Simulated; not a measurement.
**TaCo: magnetic order and moments**

One table from this session's results is given with a row withheld; the runs are named, their logs left out.

Method: DFT PBE, scalar-relativistic, plane waves, PAW.

1 further run of the same task is left out (set aside as unsound or not needed).

## The system as given

Symmetry: Pm-3m, No. 221, cubic system. The conventional cell has a = 3.068 Å, b = 3.068 Å, c = 3.068 Å, α = 90.00°, β = 90.00°, γ = 90.00°. Ta (site symmetry m-3m) has 8 Co at 2.66 Å as nearest neighbours. Co (site symmetry m-3m) has 8 Ta at 2.66 Å as nearest neighbours.

As a file:

```xyz
2
Lattice="3.0684 0.0000 0.0000 0.0000 3.0684 0.0000 0.0000 0.0000 3.0684" Properties=species:S:1:pos:R:3 pbc="T T T"
Ta    0.0000    0.0000    0.0000
Co    1.5342    1.5342    1.5342
```

Source of the structure: the Materials Project (structure only). It is taken as it stands there.

## The base run, which the others are set against

input.yaml reads:

```yaml
crystal:
  lattice:
    - [3.068399, 0.0, 0.0]
    - [0.0, 3.068399, 0.0]
    - [0.0, 0.0, 3.068399]
  atoms:
    - { symbol: Ta, position: [0.0, 0.0, 0.0], spin: 0.26 }
    - { symbol: Co, position: [0.5, 0.5, 0.5], spin: 1.65 }
basis:
  ecutwfc: 420
kpoints:
  mp_grid: { grid: [14, 14, 14] }
hamiltonian:
  xc: pbe
scf:
  occupations: { method: gaussian, width: 0.1 }
output:
  forces: true
  stress: true
  eigenvalues: true
  populations: true
  write_density: true
  write_potential: true
  elf: true
  volumetric_format: npy
magnetization:
  spin_polarized: true
```


The first run:

input.yaml reads:

```yaml
crystal:
  lattice:
    - [3.068399, 0.0, 0.0]
    - [0.0, 3.068399, 0.0]
    - [0.0, 0.0, 3.068399]
  atoms:
    - { symbol: Ta, position: [0.0, 0.0, 0.0] }
    - { symbol: Co, position: [0.5, 0.5, 0.5] }
basis:
  ecutwfc: 420
kpoints:
  mp_grid: { grid: [14, 14, 14] }
hamiltonian:
  xc: pbe
scf:
  occupations: { method: gaussian, width: 0.1 }
  lower_state_search: "off"
output:
  forces: true
  stress: true
  eigenvalues: true
```

Command:

```bash
$ dft run input.yaml --threads 1 --pin off --max-ram 2560MiB --backend cpu --events-out ev --progress --plain --runs-dir out
```

Steps of the session up to this table: Start: no spin polarisation; Start: ferromagnetic; Start: large parallel starting moments; Start: ferrimagnetic in the cell, signs +-; Start: antiferromagnetic, doubled cell, propagation vector (0, 0, 1/2); Start: antiferromagnetic, doubled cell, propagation vector (0, 1/2, 1/2); Magnetic start: antiferromagnetic, doubled cell, propagation vector (1/2, 1/2, 1/2); Magnetic start: small parallel starting moments.

One table of the session follows, with a row left open; its other results are not shown here.

It belongs to the step «The magnetic starts in order of energy». 

```
                                                              start  energy above the lowest (meV/atom)
antiferromagnetic, doubled cell, propagation vector (1/2, 1/2, 1/2)                                0.00
  antiferromagnetic, doubled cell, propagation vector (0, 1/2, 1/2)                                5.40
                                                      ferromagnetic                                6.75
                                    large parallel starting moments                                6.75
                                ferrimagnetic in the cell, signs +-                                6.75
    antiferromagnetic, doubled cell, propagation vector (0, 0, 1/2)                                   ?
                                                            no spin                                53.4
                                    small parallel starting moments                                53.4
```

Estimate the missing values for antiferromagnetic, doubled cell, propagation vector (0, 0, 1/2).

As computed: energy above the lowest (meV/atom): 21.9. In the column «energy above the lowest (meV/atom)» it lies between ferrimagnetic in the cell, signs +- (6.75) and no spin (53.4).

To keep in mind: Only these starts were tried, so a lower state is not ruled out. Warnings in the runs' records: seeded moment not kept, negative dielectric reading.

Cost: 9 of the runs behind this (PBE single point; inputs of 2 to 4 atoms) took 3.4 s to 2.6 min of wall time each (median 19 s), on one thread of Arm Neoverse V1. The hosts were shared with other jobs. The program was a development build.
